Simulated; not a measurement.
# In2O3: energy landscapes, part 4 of 4

Aim: for In2O3, disturb the structure and relax it again.

DFT LDA, scalar-relativistic, plane waves, PAW. The steps go on from the part before.

### 10 Relaxing from there

Input file input.yaml:

```yaml
crystal:
  lattice:
    - [3.0702727606, 1.383895271, 5.0275485187]
    - [-2.7621652322, 1.423694645, 4.8388169319]
    - [0.1885210332, -3.4801974882, 5.1545458531]
  atoms:
    - { symbol: In, position: [0.3232032152, 0.3613011147, 0.3716972058] }
    - { symbol: In, position: [0.1404112961, 0.1462534119, 0.1134101551] }
    - { symbol: In, position: [0.594997651, 0.6904092595, 0.6400179509] }
    - { symbol: In, position: [0.8528565439, 0.8331840926, 0.865242948] }
    - { symbol: O, position: [0.5564594223, 0.9712756383, 0.2342832543] }
    - { symbol: O, position: [0.2659880687, 0.5362232334, 0.9796415982] }
    - { symbol: O, position: [0.9737063267, 0.2655006348, 0.5378071982] }
    - { symbol: O, position: [0.4795032208, -0.0069361108, 0.7941546378] }
    - { symbol: O, position: [0.7833205681, 0.4409179963, 0.0225163149] }
    - { symbol: O, position: [0.0295536871, 0.7618707293, 0.4412287368] }
basis:
  ecutwfc: 420
kpoints:
  mp_grid: { grid: [6, 6, 6] }
hamiltonian:
  xc: lda
scf:
  occupations: { method: gaussian, width: 0.05 }
output:
  forces: true
  stress: true
  eigenvalues: true
relax:
  adjacent_minimum: "off"
  f_tol: 0.01
  max_steps: 80
  cell: { stress_tol: 0.1 }
```

Command:

```
> dft run input.yaml --threads 2 --pin off --max-ram 5120MiB --backend cpu --events-out ev --progress --plain --runs-dir out
```

The program printed:

```text
Warning: RAYON_NUM_THREADS=2 ignored (pool sized by the plan → 2); use --threads N
Engine: dft, x86_64-unknown-linux-gnu
Pseudopotentials: kind: paw
Pseudopotential: In, paw, valence charge 13, recommended cutoff 420 eV (normal), In.paw
Pseudopotential: O, paw, valence charge 6, recommended cutoff 420 eV (normal), O.paw
Functional definition: SPW92
  exchange = slater_x
  correlation = pw_c
Crystal: 10 atoms, lattice volume = 142.180 Å³
Basis set: ecut = 420 eV, 2801 PW (Γ)
Bands: 54, of which v1, the nominal top of the filled ones, is band 44 counted from 1 (43 counted from 0)
Symmetry: 1 space group operations
Space group: P1 (ITA 1), of the structure as read, at distance tolerance 5.2e-5 Å
k-points: 112 of 216 (time reversal used)
Non-local potential: In, projectors of the file, l = 0: 2, l = 1: 2, l = 2: 2, l = 3: 2
Non-local potential: O, projectors of the file, l = 0: 2, l = 1: 2, l = 2: 1
PAW form: soft (Blöchl's): semilocal exchange-correlation on the pseudo side does not see the compensation charge
PAW frozen core: In, regenerated for the run's functional, and the local potential with it (the file was generated under x = pbe(κ = 0.804, μ = 0.2195149727645171), c = pbe(β = 0.06672455060314922))
PAW frozen core: O, regenerated for the run's functional, and the local potential with it (the file was generated under x = pbe(κ = 0.804, μ = 0.2195149727645171), c = pbe(β = 0.06672455060314922))
PAW one-centre angular grid: In, 590 points (default); XC on 64 Gauss nodes
PAW one-centre angular grid: O, 110 points (default); XC on 64 Gauss nodes
Initial density: superposition of atomic densities (neutral atoms: chi_scale 0, normalization atom), corrected by the library's trained network
Initial wavefunctions: pseudopotential atomic-orbital guess
Functional: x = slater, c = lda
SCF iter   1: F=—  HF=-25158.635045 eV  |F-HF|=—  |Δ(HF+E_count)|=         —  Δρ=2.03e-2  dr2=5.32e-1  ethr=1.77e-3  ⟨swp⟩=6.0  Hψ=23182  notcnv=0  defer=60
preconditioner: auto → Resta (q_TF=auto, 2.519 Å⁻¹)  ε∞=4.8  [insulator: Δε(μ)=0.115 eV  Ē_g=15.009 eV  σ=0.050 eV  W_gap=0.86  n_scr=38 (ndim 8)  ℏωp=29.2 eV  f_vac=0.038  D(μ)=0.14/eV (n_scr^D=0)  ε∞_Penn≈4.8]
SCF iter   2: F=—  HF=-25158.502555 eV  |F-HF|=—  |Δ(HF+E_count)|=   1.32e-1  Δρ=6.13e-3  dr2=2.40e-2  ethr=6.05e-4  ⟨swp⟩=2.0  Hψ=9106  notcnv=0  defer=664
SCF iter   3: F=—  HF=-25158.495186 eV  |F-HF|=—  |Δ(HF+E_count)|=   7.37e-3  Δρ=2.31e-3  dr2=5.10e-3  ethr=2.73e-5  ⟨swp⟩=2.1  Hψ=10240  notcnv=0  defer=664
SCF iter   4: F=—  HF=-25158.493989 eV  |F-HF|=—  |Δ(HF+E_count)|=   1.20e-3  Δρ=1.35e-3  dr2=2.25e-3  ethr=5.79e-6  ⟨swp⟩=2.5  Hψ=8780  notcnv=0  defer=664
SCF iter   5: F=—  HF=-25158.493492 eV  |F-HF|=—  |Δ(HF+E_count)|=   4.97e-4  Δρ=3.34e-4  dr2=1.31e-4  ethr=2.56e-6  ⟨swp⟩=2.0  Hψ=7173  notcnv=0  defer=664
SCF iter   6: F=—  HF=-25158.493476 eV  |F-HF|=—  |Δ(HF+E_count)|=   1.64e-5  Δρ=9.94e-5  dr2=1.30e-5  ethr=1.49e-7  ⟨swp⟩=2.6  Hψ=9433  notcnv=0  defer=664
SCF iter   7: F=—  HF=-25158.493606 eV  |F-HF|=—  |Δ(HF+E_count)|=   1.31e-4  Δρ=6.14e-5  dr2=5.19e-6  ethr=1.47e-8  ⟨swp⟩=2.0  Hψ=10310  notcnv=0  defer=664
SCF iter   8: F=—  HF=-25158.493606 eV  |F-HF|=—  |Δ(HF+E_count)|=   1.95e-7  Δρ=1.11e-5  dr2=2.24e-7  ethr=5.90e-9  ⟨swp⟩=2.0  Hψ=7029  notcnv=0  defer=664
SCF iter   9: F=—  HF=-25158.493606 eV  |F-HF|=—  |Δ(HF+E_count)|=   4.90e-8  Δρ=1.27e-5  dr2=2.22e-7  ethr=1.14e-10  ⟨swp⟩=10.0  Hψ=27670  notcnv=0
SCF iter  10: F=-25158.493606 eV  HF=-25158.493606 eV  |F-HF|=4.91e-9  |Δ(HF+E_count)|=   3.34e-8  Δρ=3.12e-6  dr2=1.51e-8  ethr=1.14e-10  ⟨swp⟩=2.0  Hψ=21296  notcnv=0
SCF 1 converged in 10 iterations: F = -25158.493606 eV  dr2 = 1.51e-8
relax step   1: F+E_penalty+E_count = -25158.49360624 eV  Δ(F+E_penalty+E_count) = +0.000e0 eV  max|allowed force component| = 2.286e0 eV/Å  Δτ_max = 0.0000 Å  P = -11.315 GPa  Ω = 142.180 Å³  (10 SCF iters, dr2 threshold 1.00e-7 eV, accepted)
Crystal: 10 atoms, lattice volume = 128.173 Å³
Basis set: ecut = 420 eV, 2507 PW (Γ)
Initial density: handed on by an earlier stage of this run
Initial wavefunctions: those handed on with the density
iter 1 solved again at ethr=5.17e-4 eV; its pass at ethr=3.10e-3 eV (dr2=4.55e-1 eV) is discarded
SCF iter   1: F=—  HF=-25160.841163 eV  |F-HF|=—  |Δ(HF+E_count)|=         —  Δρ=2.43e-2  dr2=4.55e-1  ethr=5.17e-4  ⟨swp⟩=2.3  Hψ=32599  notcnv=0
preconditioner: auto → Resta (q_TF=auto, 2.563 Å⁻¹)  ε∞=4.7  [insulator: Δε(μ)=1.124 eV  Ē_g=16.078 eV  σ=0.050 eV  W_gap=1.00  n_scr=34 (ndim 8)  ℏωp=30.8 eV  f_vac=0.015  D(μ)=0.00/eV (n_scr^D=0)  ε∞_Penn≈4.7]
SCF iter   2: F=—  HF=-25160.696012 eV  |F-HF|=—  |Δ(HF+E_count)|=   1.45e-1  Δρ=9.67e-3  dr2=6.47e-2  ethr=5.17e-4  ⟨swp⟩=2.2  Hψ=11361  notcnv=0
SCF iter   3: F=—  HF=-25160.679106 eV  |F-HF|=—  |Δ(HF+E_count)|=   1.69e-2  Δρ=3.91e-3  dr2=1.46e-2  ethr=7.36e-5  ⟨swp⟩=2.0  Hψ=11426  notcnv=0
SCF iter   4: F=—  HF=-25160.676670 eV  |F-HF|=—  |Δ(HF+E_count)|=   2.44e-3  Δρ=1.35e-3  dr2=2.64e-3  ethr=1.66e-5  ⟨swp⟩=2.1  Hψ=9403  notcnv=0
SCF iter   5: F=—  HF=-25160.676408 eV  |F-HF|=—  |Δ(HF+E_count)|=   2.62e-4  Δρ=8.01e-4  dr2=7.04e-4  ethr=3.00e-6  ⟨swp⟩=2.1  Hψ=8113  notcnv=0
SCF iter   6: F=—  HF=-25160.676382 eV  |F-HF|=—  |Δ(HF+E_count)|=   2.54e-5  Δρ=1.65e-4  dr2=3.76e-5  ethr=8.00e-7  ⟨swp⟩=2.0  Hψ=9509  notcnv=0
SCF iter   7: F=—  HF=-25160.676383 eV  |F-HF|=—  |Δ(HF+E_count)|=   1.35e-6  Δρ=9.35e-5  dr2=1.04e-5  ethr=4.28e-8  ⟨swp⟩=2.1  Hψ=10781  notcnv=0
SCF iter   8: F=—  HF=-25160.676382 eV  |F-HF|=—  |Δ(HF+E_count)|=   1.45e-6  Δρ=3.47e-5  dr2=1.47e-6  ethr=1.18e-8  ⟨swp⟩=2.0  Hψ=8589  notcnv=0
SCF iter   9: F=-25160.676382 eV  HF=-25160.676382 eV  |F-HF|=3.56e-8  |Δ(HF+E_count)|=   1.62e-7  Δρ=8.35e-6  dr2=1.04e-7  ethr=1.14e-9  ⟨swp⟩=6.0  Hψ=23199  notcnv=0
SCF 2 converged in 9 iterations: F = -25160.676382 eV  dr2 = 1.04e-7
relax step   2: F+E_penalty+E_count = -25160.67638184 eV  Δ(F+E_penalty+E_count) = -2.183e0 eV  max|allowed force component| = 1.587e0 eV/Å  Δτ_max = 0.1638 Å  P = -1.691 GPa  Ω = 128.173 Å³  energy of the carried Pulay correction = +7.012e-2 eV  (9 SCF iters, dr2 threshold 1.00e-6 eV, accepted)
Crystal: 10 atoms, lattice volume = 124.743 Å³
Basis set: ecut = 420 eV, 2423 PW (Γ)
iter 1 solved again at ethr=3.06e-4 eV; its pass at ethr=3.10e-3 eV (dr2=2.70e-1 eV) is discarded
SCF iter   1: F=—  HF=-25161.512703 eV  |F-HF|=—  |Δ(HF+E_count)|=         —  Δρ=1.95e-2  dr2=2.70e-1  ethr=3.06e-4  ⟨swp⟩=2.5  Hψ=33425  notcnv=0
preconditioner: auto → Resta (q_TF=auto, 2.574 Å⁻¹)  ε∞=4.7  [insulator: Δε(μ)=1.249 eV  Ē_g=16.233 eV  σ=0.050 eV  W_gap=1.00  n_scr=32 (ndim 8)  ℏωp=31.2 eV  f_vac=0.014  D(μ)=0.00/eV (n_scr^D=0)  ε∞_Penn≈4.7]
SCF iter   2: F=—  HF=-25161.412380 eV  |F-HF|=—  |Δ(HF+E_count)|=   1.00e-1  Δρ=7.97e-3  dr2=4.24e-2  ethr=3.06e-4  ⟨swp⟩=2.3  Hψ=11519  notcnv=0
SCF iter   3: F=—  HF=-25161.400055 eV  |F-HF|=—  |Δ(HF+E_count)|=   1.23e-2  Δρ=1.77e-3  dr2=3.20e-3  ethr=4.81e-5  ⟨swp⟩=2.0  Hψ=11426  notcnv=0
SCF iter   4: F=—  HF=-25161.400144 eV  |F-HF|=—  |Δ(HF+E_count)|=   8.98e-5  Δρ=1.35e-3  dr2=2.05e-3  ethr=3.64e-6  ⟨swp⟩=2.0  Hψ=10843  notcnv=0
SCF iter   5: F=—  HF=-25161.399747 eV  |F-HF|=—  |Δ(HF+E_count)|=   3.97e-4  Δρ=1.91e-4  dr2=5.49e-5  ethr=2.33e-6  ⟨swp⟩=2.0  Hψ=7609  notcnv=0
SCF iter   6: F=—  HF=-25161.399864 eV  |F-HF|=—  |Δ(HF+E_count)|=   1.17e-4  Δρ=1.06e-4  dr2=1.33e-5  ethr=6.24e-8  ⟨swp⟩=2.1  Hψ=10547  notcnv=0
SCF iter   7: F=—  HF=-25161.399863 eV  |F-HF|=—  |Δ(HF+E_count)|=   1.74e-6  Δρ=5.24e-5  dr2=2.85e-6  ethr=1.51e-8  ⟨swp⟩=2.0  Hψ=8852  notcnv=0
SCF iter   8: F=-25161.399862 eV  HF=-25161.399862 eV  |F-HF|=1.63e-7  |Δ(HF+E_count)|=   3.73e-7  Δρ=1.62e-5  dr2=3.00e-7  ethr=1.14e-9  ⟨swp⟩=6.0  Hψ=23593  notcnv=0
SCF 3 converged in 8 iterations: F = -25161.399862 eV  dr2 = 3.00e-7
relax step   3: F+E_penalty+E_count = -25161.39986207 eV  Δ(F+E_penalty+E_count) = -7.235e-1 eV  max|allowed force component| = 1.089e-1 eV/Å  Δτ_max = 0.1685 Å  P = -0.852 GPa  Ω = 124.743 Å³  energy of the carried Pulay correction = +8.841e-2 eV  (8 SCF iters, dr2 threshold 1.00e-6 eV, accepted)
[... 11 lines left out ...]
relax step   4: F+E_penalty+E_count = -25161.41094253 eV  Δ(F+E_penalty+E_count) = -1.108e-2 eV  max|allowed force component| = 5.160e-3 eV/Å  Δτ_max = 0.0170 Å  P = -0.011 GPa  Ω = 124.136 Å³  energy of the carried Pulay correction = +9.170e-2 eV  (6 SCF iters, dr2 threshold 1.00e-6 eV, accepted)
[... 11 lines left out ...]
relax step   5: F+E_penalty+E_count = -25161.36739331 eV  Δ(F+E_penalty+E_count) = +4.355e-2 eV  max|allowed force component| = 7.192e-3 eV/Å  Δτ_max = 0.0000 Å  P = -0.520 GPa  Ω = 124.136 Å³  stress off target by 7.82e-1 GPa  SCF on the basis re-selected at this cell (its energy is not comparable with the rows above)  (7 SCF iters)
[... 10 lines left out ...]
relax step   6: F+E_penalty+E_count = -25161.37059642 eV  Δ(F+E_penalty+E_count) = -3.203e-3 eV  max|allowed force component| = 2.261e-3 eV/Å  Δτ_max = 0.0025 Å  P = +0.006 GPa  Ω = 123.771 Å³  energy of the carried Pulay correction = +2.118e-3 eV  (5 SCF iters, dr2 threshold 1.00e-6 eV, accepted)
iter 1 solved again at ethr=1.31e-8 eV; its pass at ethr=3.10e-3 eV (dr2=1.16e-5 eV) is discarded
SCF iter   1: F=—  HF=-25161.368586 eV  |F-HF|=—  |Δ(HF+E_count)|=         —  Δρ=4.83e-5  dr2=1.03e-6  ethr=1.31e-8  ⟨swp⟩=3.8  Hψ=42411  notcnv=0
preconditioner: auto → Resta (q_TF=auto, 2.578 Å⁻¹)  ε∞=4.7  [insulator: Δε(μ)=1.289 eV  Ē_g=16.246 eV  σ=0.050 eV  W_gap=1.00  n_scr=32 (ndim 8)  ℏωp=31.3 eV  f_vac=0.015  D(μ)=0.00/eV (n_scr^D=0)  ε∞_Penn≈4.7]
SCF iter   2: F=—  HF=-25161.368585 eV  |F-HF|=—  |Δ(HF+E_count)|=   1.22e-6  Δρ=2.09e-5  dr2=1.96e-7  ethr=1.17e-9  ⟨swp⟩=2.0  Hψ=10911  notcnv=0
SCF iter   3: F=—  HF=-25161.368585 eV  |F-HF|=—  |Δ(HF+E_count)|=   6.36e-9  Δρ=1.13e-5  dr2=4.71e-8  ethr=2.23e-10  ⟨swp⟩=2.0  Hψ=7079  notcnv=0
SCF iter   4: F=—  HF=-25161.368585 eV  |F-HF|=—  |Δ(HF+E_count)|=   1.31e-8  Δρ=5.43e-6  dr2=1.64e-8  ethr=5.35e-11  ⟨swp⟩=2.0  Hψ=7811  notcnv=0
SCF iter   5: F=—  HF=-25161.368585 eV  |F-HF|=—  |Δ(HF+E_count)|=   1.10e-9  Δρ=9.37e-7  dr2=1.48e-9  ethr=1.87e-11  ⟨swp⟩=2.0  Hψ=8103  notcnv=0
SCF iter   6: F=-25161.368585 eV  HF=-25161.368585 eV  |F-HF|=7.28e-12  |Δ(HF+E_count)|=  3.64e-11  Δρ=1.40e-7  dr2=3.26e-11  ethr=1.00e-12  ⟨swp⟩=4.1  Hψ=18653  notcnv=0
SCF 7 converged in 6 iterations: F = -25161.368585 eV  dr2 = 3.26e-11
relax step   7: F+E_penalty+E_count = -25161.36858460 eV  Δ(F+E_penalty+E_count) = +2.012e-3 eV  max|allowed force component| = 2.126e-3 eV/Å  Δτ_max = 0.0000 Å  P = -0.011 GPa  Ω = 123.771 Å³  stress off target by 5.40e-2 GPa  SCF on the basis re-selected at this cell (its energy is not comparable with the rows above)  (6 SCF iters)
basis re-selected at this cell: Δ(F+E_penalty+E_count) = +2.012e-3 eV, ΔP = -0.017 GPa vs the last step (what re-selecting the basis moved, of the pressure what is left beyond the Pulay correction that the steps carried, after the strain that the cell walked since its last selection, with what the two solves' SCF thresholds leave and, on support functions, any second-order correction that the steps lacked; it is no measure of the basis error at this ecutwfc). This SCF's stress stands 5.40e-2 GPa from its target on what of the cell is left free (relax.cell.stress_tol is 1.00e-1 GPa) and its largest allowed force component is 2.13e-3 eV/Å (relax.f_tol is 1.00e-2 eV/Å): within both
SCF converged after 6 iterations
Free energy (F): -25161.368585 eV
Harris-Foulkes:  -25161.368585 eV  (|F-HF|=7.28e-12)
Internal energy: -25161.368585 eV  (E = F + TS)
E sigma→0 (E₀):  -25161.368585 eV
Fermi energy:    9.537149 eV
--- Per-component energies (eV) ---
  E_band       = 35.171244
  E_kinetic    = 2033.172673
  E_local      = -5805.227120  (includes V_loc(G=0)·N_el)
  E_nonlocal   = 1797.700424
  E_hartree    = 2219.256754
  E_xc         = -1283.567638
  E_vxc        = -958.226422  (∫ρ·V_xc dr)
  E_paw        = -16968.931910  (= ΣΔE_a)
  E_vpaw       = -1470.776516  (= ΣTr[D̂ρ^β])
  E_aug_tail   = 0.014818  (compensation charges beyond the density's cutoff)
  E_ewald      = -7155.506259
  E_core_change = 1.719675  (= ΣΔE_core)
  E_smearing   = -0.000000  (= −TS)
  E_closure    = 0.000000  (closes the sum)
  Σ components = -25161.368585   (vs F -25161.368585, Δ=0.00e0)
--- Forces (eV/Å), atoms counted from 1 ---
  atom   1  In     0.00044811    -0.00012917    -0.00212630
  atom   2  In    -0.00031682    -0.00065307     0.00107985
  atom   3  In    -0.00007117     0.00008790    -0.00047062
  atom   4  In     0.00061719     0.00094707    -0.00078578
  atom   5  O     -0.00038422     0.00031073     0.00037361
  atom   6  O     -0.00027632     0.00000867     0.00040053
  atom   7  O      0.00073692     0.00087655     0.00030185
  atom   8  O      0.00081201     0.00022864     0.00017480
  atom   9  O     -0.00082006    -0.00065751     0.00016022
  atom  10  O     -0.00074555    -0.00101958     0.00089173
  max |Σ_I F_I| component: 2.41e-7 eV/Å
--- Stress (GPa, compression-positive) ---
       -0.016377      -0.000882      -0.017325
       -0.000882       0.007655       0.037254
       -0.017325       0.037254      -0.024031
  P = ⅓ Tr σ = -0.0109 GPa (-0.109 kbar)
--- Band table (eV; the first three rows and the last of 112) ---
  k-point 0: bands = ["-8.6754", "-7.6964", "-7.6953", "-7.4537", "-7.4528", "-7.3547", "-3.3723", "-3.3719", "-3.1956", "-3.1954", "-3.1922", "-3.0561", "-3.0282", "-3.0280", "-2.9756", "-2.9752", "-2.9124", "-2.9121", "-2.7809", "-2.7809", "-2.7693", "-2.7669", "-2.4499", "-2.4489", "-1.6651", "-1.6632", "3.0355", "3.3578", "4.6722", "4.6726", "5.4160", "5.7643", "6.1147", "6.1162", "6.2525", "8.0794", "8.0801", "8.3495", "8.4852", "8.4864", "8.6095", "8.6098", "8.8601", "8.8612", "10.1801", "14.2984", "15.1229", "16.0728", "18.1268", "18.1326", "18.2833", "18.3299", "18.6719", "18.6740"]
  k-point 1: bands = ["-8.5910", "-7.6850", "-7.6796", "-7.5294", "-7.4714", "-7.3855", "-3.3543", "-3.3384", "-3.2219", "-3.2066", "-3.1695", "-3.0744", "-3.0137", "-3.0058", "-2.9981", "-2.9804", "-2.9253", "-2.9116", "-2.8082", "-2.7785", "-2.7767", "-2.6763", "-2.4804", "-2.4303", "-1.7962", "-1.7056", "3.1585", "3.3585", "4.3429", "5.0571", "5.2175", "5.9211", "6.2571", "6.5317", "6.7230", "7.2974", "7.9380", "7.9854", "8.3552", "8.3805", "8.6286", "8.6751", "8.6943", "8.8295", "11.0579", "14.6272", "14.9874", "15.7970", "17.1356", "17.5789", "18.4424", "18.5142", "19.2383", "19.2645"]
  k-point 2: bands = ["-8.3610", "-7.7486", "-7.6471", "-7.6301", "-7.5216", "-7.4595", "-3.3283", "-3.2820", "-3.2224", "-3.1989", "-3.1437", "-3.0971", "-3.0552", "-3.0312", "-2.9878", "-2.9753", "-2.9208", "-2.8978", "-2.8515", "-2.7801", "-2.7720", "-2.6088", "-2.4361", "-2.3784", "-2.0498", "-1.8557", "3.4062", "3.6470", "3.8981", "5.1263", "5.6417", "6.1087", "6.2693", "6.7297", "7.1270", "7.2739", "7.5451", "7.6330", "8.1995", "8.2358", "8.2510", "8.3466", "8.7465", "8.8908", "12.4841", "14.7542", "14.8876", "15.1150", "16.6783", "17.2050", "18.1712", "18.7736", "18.9755", "19.1299"]
  k-point 111: bands = ["-8.0607", "-8.0603", "-7.5784", "-7.5780", "-7.5773", "-7.5769", "-3.2524", "-3.2524", "-3.2409", "-3.2409", "-3.2405", "-3.2404", "-3.0499", "-3.0499", "-3.0498", "-3.0498", "-2.7997", "-2.7997", "-2.7995", "-2.7995", "-2.6647", "-2.6646", "-2.1577", "-2.1576", "-2.1571", "-2.1570", "3.6741", "3.6743", "5.1589", "5.1589", "5.8508", "5.8510", "5.8525", "5.8526", "6.7752", "6.7754", "7.7348", "7.7350", "7.7366", "7.7367", "8.6909", "8.6911", "8.6928", "8.6930", "13.2992", "13.2993", "16.0674", "16.0675", "17.0402", "17.0403", "18.5901", "18.5906", "18.5954", "18.5959"]
--- Relaxed structure (5 steps of the walk, 5 accepted, 2 SCFs on fresh bases) ---
  F+E_penalty+E_count = -25161.36858460 eV   max|allowed force component| = 2.126e-3 eV/Å   (the final SCF, on the basis selected at the relaxed cell)
  cell:  # Å, volume = 123.7705 Å³
    - [2.73178639200873, 1.5749866551233898, 4.7909624612350195]
    - [-2.7305685983123875, 1.5750366344591444, 4.790237130333879]
    - [0.0006390029081588255, -3.1543597947689275, 4.7920595652314155]
  atoms:
    - { symbol: In, position: [0.35767192887283283, 0.3576645281189691, 0.3577143134857903] }
    - { symbol: In, position: [0.14234325104629753, 0.1423587833610009, 0.142276662501747] }
    - { symbol: In, position: [0.6423419831601974, 0.642354395961115, 0.6422958436638498] }
    - { symbol: In, position: [0.857655993118432, 0.8576438434379796, 0.8577390039766534] }
    - { symbol: O, position: [0.5455053237783747, 0.9544268336004791, 0.25003845369247213] }
    - { symbol: O, position: [0.24994676749578804, 0.5455795460953212, 0.9545170317026943] }
    - { symbol: O, position: [0.9544190662188539, 0.2500379422254755, 0.5455017611585261] }
    - { symbol: O, position: [0.4544710061564716, 0.045566856362016406, 0.74997984454349] }
    - { symbol: O, position: [0.7500822542418722, 0.454400180632054, 0.04545706343604872] }
    - { symbol: O, position: [0.04556242581088027, 0.7499670902055889, 0.45448002183872716] }
```

It took 2.4 min on 2 threads of Intel Xeon 6975P-C (Granite Rapids), shared host; peak memory 0.89 GiB.

Relaxation path:

```
step  E - E(step 1) (eV/cell)  largest force component (eV/Å)  pressure (GPa)  volume (Å³)
   1                   0.0000                          2.2856          -11.31       142.18
   2                  -2.1828                          1.5868           -1.69       128.17
   3                  -2.9063                          0.1089           -0.85       124.74
   4                  -2.9173                          0.0052           -0.01       124.14
   5                  -2.8738                          0.0072           -0.52       124.14
   6                  -2.8770                          0.0023            0.01       123.77
   7                  -2.8750                          0.0021           -0.01       123.77
```

Step 1 is the start. Steps 5, 7 each repeat the geometry before them on a plane-wave basis chosen anew, so the energy can jump there without any move.

|  | before | after | change |
| --- | --- | --- | --- |
| a (Å) | 6.051 | 5.736 | -5.2 % |
| b (Å) | 5.751 | 5.734 | -0.3 % |
| c (Å) | 6.222 | 5.737 | -7.8 % |
| α (°) | 57.04 | 56.86 | -0.3 % |
| β (°) | 54.85 | 56.85 | +3.7 % |
| γ (°) | 59.20 | 56.88 | -3.9 % |
| volume (Å³/atom) | 14.22 | 12.38 | -12.9 % |
| shortest distance (Å) | 1.975 | 2.110 | +6.8 % |
| space group (0.01 Å) | P1 | R-3c | changed |

### 11 What came out

This closing draws on all 4 parts. Changes of volume or cell count from the first structure of part 1.

```
                                                                           quantity                                    value
                    cost of the disturbance (symmetry broken, then relaxed, step 3)                           187.8 meV/atom
  end of the relaxation, from the reference (symmetry broken, then relaxed, step 3)                            -0.0 meV/atom
                          final space group (symmetry broken, then relaxed, step 3)  R-3c (tolerance 0.05 Å; reference R-3c)
                              volume change (symmetry broken, then relaxed, step 3)                                  -0.03 %
                  cost of the disturbance (test of stability by relaxation, step 8)                           287.5 meV/atom
end of the relaxation, from the reference (test of stability by relaxation, step 8)                            -0.0 meV/atom
                        final space group (test of stability by relaxation, step 8)  R-3c (tolerance 0.05 Å; reference R-3c)
                            volume change (test of stability by relaxation, step 8)                                  +0.00 %
                                  step 6, run with ecutrho_ratio 0 (against step 5)                                  refused
```

What this shows: Symmetry broken, then relaxed, step 3: it comes back to the reference (within 1.5 meV/atom), so the structure resists this disturbance. Test of stability by relaxation, step 8: the relaxation returns to the undisturbed structure, within 1.5 meV/atom: a sign of a true local minimum against this disturbance.
